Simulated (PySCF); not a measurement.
**UCAM-B3LYP/3-21G run of BH2Br− (SMILES [BH2-]Br)**

What is the vertical doublet–quartet gap of BH2Br− at UCAM-B3LYP/3-21G? The job is set up through a Python script.

The calculation is run with PySCF 2.14.0.

### Step 1. The molecule

The species is BH2Br− (4 atoms), meant as a doublet with charge -1. SMILES: `[BH2-]Br`. Geometry: relaxed at GFN2-xTB.

Bond lengths: B1–Br2 2.076 Å, B1–H3 1.213 Å, B1–H4 1.213 Å. Angles: Br2–B1–H3 109.1°, Br2–B1–H4 109.1°, H3–B1–H4 115.9°.

### Step 2. A single-point energy at UCAM-B3LYP/3-21G

The input, input.py:

```python
from pyscf import gto, dft

molecule = gto.M(
    atom='''
B   -0.380570   0.148840   0.001750
Br   1.540060   0.580870   0.661540
H   -0.770230  -0.861690   0.547550
H   -0.389260   0.131980  -1.210840
''',
    basis='3-21g',
    max_memory=1860,
    charge=-1,
    verbose=4,
    spin=1,
)

mf = dft.UKS(molecule)
mf.xc = 'cam-b3lyp'
mf.conv_tol = 1e-10
mf.grids.level = 4
mf.kernel()
if not mf.converged:
    mf = mf.newton().run(mf.mo_coeff, mf.mo_occ)

e_final = mf.e_tot
print('E(%s) = %.9f' % ('CAM-B3LYP', e_final))
```

Run with:

```bash
OMP_NUM_THREADS=1 python input.py
```

Standard output:

```text
PySCF version 2.14.0

[INPUT] num. atoms = 4
[INPUT] num. electrons = 43
[INPUT] charge = -1
[INPUT] spin (= nelec alpha-beta = 2S) = 1
[INPUT] symmetry False subgroup None
[INPUT] Mole.unit = angstrom
[INPUT] Symbol           X                Y                Z      unit          X                Y                Z       unit  Magmom
[INPUT]  1 B     -0.380570000000   0.148840000000   0.001750000000 AA   -0.719173071226   0.281266836380   0.003307020718 Bohr   0.0
[INPUT]  2 Br     1.540060000000   0.580870000000   0.661540000000 AA    2.910291615398   1.097685213976   1.250129420445 Bohr   0.0
[INPUT]  3 H     -0.770230000000  -0.861690000000   0.547550000000 AA   -1.455523752924  -1.628358104276   1.034719539506 Bohr   0.0
[INPUT]  4 H     -0.389260000000   0.131980000000  -1.210840000000 AA   -0.735594791248   0.249406053920  -2.288155980668 Bohr   0.0

nuclear repulsion = 62.8125593584501
number of shells = 19
number of NR pGTOs = 75
number of NR cGTOs = 35
basis = 3-21g
ecp = {}

******** <class 'pyscf.dft.uks.UKS'> ********
method = UKS
initial guess = minao
damping factor = 0
level_shift factor = 0
DIIS = <class 'pyscf.scf.diis.CDIIS'>
diis_start_cycle = 1
diis_space = 8
diis_damp = 0
SCF conv_tol = 1e-10
SCF conv_tol_grad = None
SCF max_cycles = 50
direct_scf = True
direct_scf_tol = 1e-13
number electrons alpha = 22  beta = 21
XC library pyscf.dft.libxc version 7.0.0
    S. Lehtola, C. Steigemann, M. J.T. Oliveira, and M. A.L. Marques.,  SoftwareX 7, 1–5 (2018)
XC functionals = cam-b3lyp
    T. Yanai, D. P. Tew, and N. C. Handy.,  Chem. Phys. Lett. 393, 51 (2004)
radial grids:
    Treutler-Ahlrichs [JCP 102, 346 (1995); DOI:10.1063/1.469408] (M4) radial grids

becke partition: Becke, JCP 88, 2547 (1988); DOI:10.1063/1.454033
pruning grids: <function nwchem_prune>
grids dens level: 4
symmetrized grids: False
atomic radii adjust function: <function treutler_atomic_radii_adjust>
small_rho_cutoff = 0
Set gradient conv threshold to 1e-05
tot grids = 89712
init E= -2584.92613861261
[... the frontier-level lines of each cycle are left out ...]


cycle= 1 E= -2587.7369807974  delta_E= -2.81  |g|= 0.202  |ddm|= 1.24
cycle= 2 E= -2587.76086556292  delta_E= -0.0239  |g|= 0.0928  |ddm|= 0.485
cycle= 3 E= -2587.76601849353  delta_E= -0.00515  |g|= 0.0106  |ddm|= 0.153
cycle= 4 E= -2587.76618750248  delta_E= -0.000169  |g|= 0.00511  |ddm|= 0.0315
cycle= 5 E= -2587.76621762426  delta_E= -3.01e-05  |g|= 0.00148  |ddm|= 0.0108
cycle= 6 E= -2587.76622310692  delta_E= -5.48e-06  |g|= 0.000367  |ddm|= 0.00701
cycle= 7 E= -2587.766223502  delta_E= -3.95e-07  |g|= 5.5e-05  |ddm|= 0.00228
cycle= 8 E= -2587.76622351175  delta_E= -9.75e-09  |g|= 1.34e-05  |ddm|= 0.000358
cycle= 9 E= -2587.76622351253  delta_E= -7.8e-10  |g|= 3.79e-06  |ddm|= 0.000121
cycle= 10 E= -2587.76622351259  delta_E= -6.5e-11  |g|= 6.74e-07  |ddm|= 4.27e-05
Extra cycle  E= -2587.76622351258  delta_E= 7.73e-12  |g|= 3.19e-07  |ddm|= 3.01e-06
converged SCF energy = -2587.76622351258  <S^2> = 0.75189817  2S+1 = 2.0018973
E(CAM-B3LYP) = -2587.766223513
```

Wall time 6.3 s (1 thread of Intel Xeon Platinum 8488C (Sapphire Rapids), shared host); peak memory 0.23 GiB.

### Step 3. The quartet, same level

The input, run.py:

```python
from pyscf import gto, dft

mol = gto.Mole()
mol.atom = '''
B     -0.719173     0.281267     0.003307
Br     2.910292     1.097685     1.250129
H     -1.455524    -1.628358     1.034720
H     -0.735595     0.249406    -2.288156
'''
mol.verbose = 3
mol.spin = 3
mol.charge = -1
mol.unit = 'bohr'
mol.basis = '3-21g'
mol.max_memory = 1860
mol.build()

mf = dft.UKS(mol)
mf.xc = 'cam-b3lyp'
mf.conv_tol = 1e-10
mf.grids.level = 4
mf.kernel()
if not mf.converged:
    mf = mf.newton().run(mf.mo_coeff, mf.mo_occ)

e_final = mf.e_tot
print('E = %.10f Eh' % e_final)
```

Run with:

```bash
OMP_NUM_THREADS=1 python run.py
```

Standard output:

```text
WARN: HOMO 0.0299791122432935 >= LUMO -0.349672658192476

WARN: HOMO 0.224129174985215 >= LUMO 0.0956526915602427

WARN: HOMO 0.179677236677394 >= LUMO 0.0591994264646059

WARN: HOMO 0.177437674945187 >= LUMO 0.0612442007430447

WARN: HOMO 0.178683188073228 >= LUMO 0.0613336131355717

WARN: HOMO 0.17894429635797 >= LUMO 0.0610198564200408

WARN: HOMO 0.179028064676304 >= LUMO 0.0608190908487731

WARN: HOMO 0.179035579166647 >= LUMO 0.0607780054824372

WARN: HOMO 0.179040891544027 >= LUMO 0.0607820820373091

WARN: HOMO 0.179042749144244 >= LUMO 0.0607829161426789

WARN: HOMO 0.179042620399145 >= LUMO 0.0607830445306561

WARN: HOMO 0.179042618523696 >= LUMO 0.0607830843003923

converged SCF energy = -2587.48903101831  <S^2> = 3.7524547  2S+1 = 4.0012271
E = -2587.4890310183 Eh
```

Wall time 6.3 s (1 thread of Intel Xeon Platinum 8488C (Sapphire Rapids), shared host); peak memory 0.23 GiB.

### Step 4. Outcome

Level: UCAM-B3LYP/3-21G.

| quantity | value |
| --- | --- |
| doublet: total energy | -2587.76622 Eh |
| doublet: HOMO energy (highest over α and β) | 0.58 eV |
| doublet: LUMO energy (lowest over α and β) | 7.16 eV |
| doublet: ⟨S²⟩ | 0.752 |
| quartet: total energy | -2587.48903 Eh |
| quartet: HOMO energy (highest over α and β) | 4.87 eV |
| quartet: ⟨S²⟩ | 3.752 |
| vertical energy of the quartet above the doublet | 7.543 eV |

In words: At this shape the quartet lies 7.54 eV (174 kcal/mol) above the doublet. For an anion a state so high probably lies above electron detachment. Mulliken charges (doublet) run from -0.43 on B1 to -0.07 on H3. The HOMO (doublet) lies at positive energy, 0.58 eV; only total energies tell whether the electron is bound. The HOMO (quartet) lies at positive energy, 4.87 eV; only total energies tell whether the electron is bound.
